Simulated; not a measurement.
**ZrSBr: from a guess to a relaxed structure**

Where does this trial cell of ZrSBr go when cell and atoms are let free?

Program: an electronic-structure code. Level of theory: DFT PBE, scalar-relativistic, plane waves, PAW. These are calculated values, not measurements.

**1. The system as given**

It takes space group P1 (No. 1, triclinic). Conventional cell: a = 3.614 Å, b = 3.617 Å, c = 18.000 Å, α = 90.00°, β = 90.00°, γ = 119.88°. Around Zr (site symmetry 1) lie 3 S at 2.57 to 2.76 Å and 3 Br at 2.66 to 2.82 Å. S (site symmetry 1) has 3 Zr at 2.57 to 2.76 Å as nearest neighbours. Br (site symmetry 1) has 3 Zr at 2.66 to 2.82 Å as nearest neighbours.

As a file:

```
Zr S Br
1.0
     3.61422    0.00000    0.00000
    -1.80152    3.13602    0.00000
     0.00000    0.00000   18.00000
Zr S Br
1 1 1
Direct
  0.06501 0.91918 0.49511
  0.35323 0.55422 0.40480
  0.69090 0.22669 0.59520
```

A structure generator made this guess: Janus sheet modelled on a layer of NbS2, with Zr on the Nb sites. The dimensions are guesses.

It is a sheet, periodic along a and b, with vacuum along c; volumes and pressures of the box carry no meaning, and space groups named for it are those of the box.

**2. The guess as it stands, on a coarse mesh**

Contents of input.yaml:

```yaml
crystal:
  lattice:
    - [3.61422412, 0.0, 0.0]
    - [-1.80152032, 3.1360205, 0.0]
    - [0.0, 0.0, 18.0]
  atoms:
    - { symbol: Zr, position: [0.06501489, 0.91918318, 0.49511428] }
    - { symbol: S, position: [0.35323241, 0.55421797, 0.4048038] }
    - { symbol: Br, position: [0.69089505, 0.22668989, 0.5951962] }
  periodic: [true, true, false]
basis:
  ecutwfc: 420
kpoints:
  mp_grid: { grid: [6, 6, 1] }
hamiltonian:
  xc: pbe
scf:
  occupations: { method: gaussian, width: 0.1 }
  lower_state_search: "off"
output:
  forces: true
  stress: true
  eigenvalues: true
```

Launch:

```
$ dft run input.yaml --threads 1 --pin off --max-ram 2560MiB --backend cpu --events-out ev --progress --plain --runs-dir out
```

The program printed, shortened:

```text
[...]
SCF converged after 9 iterations
Free energy (F): -7872.950128 eV
[...]
E sigma→0 (E₀):  -7872.937994 eV
Entropy (-TS):   -0.024267 eV (-8.089 meV/atom)
Fermi energy:    -4.371769 eV
[...]
--- Forces (eV/Å), atoms counted from 1 ---
  atom   1  Zr    -0.62687752    -0.51422617    -2.26203045
  atom   2  S      0.26102016     0.24251494     1.73203626
  atom   3  Br     0.36585261     0.27172381     0.52993982
[...]
--- 2D stress c σ (N/m, compression-positive) ---
       -0.644932       0.164193       0.000000
        0.164193      -0.774548       0.000000
        0.000000       0.000000       0.000000
  P = ½ c Tr σ = -0.7097 N/m
--- Band table (eV; the first three rows and the last of 20) ---
  k-point 0: bands = ["-54.3507", "-32.4211", "-32.2809", "-32.2678", "-21.8167", "-17.1614", "-10.7148", "-8.7217", "-8.5893", "-7.7119", "-6.3104", "-6.1889", "-4.0726", "-3.9271", "-3.6869", "-2.0020", "-1.8028"]
[...]
```

Run time: 14 s. Hardware: 1 thread of Arm Neoverse V1, shared host; peak memory 0.48 GiB.

Read-out: largest force 2.40 eV/Å, gap on this mesh none (metal). A cheap, loose relaxation comes first.

(Continued in part 2 of 3.)
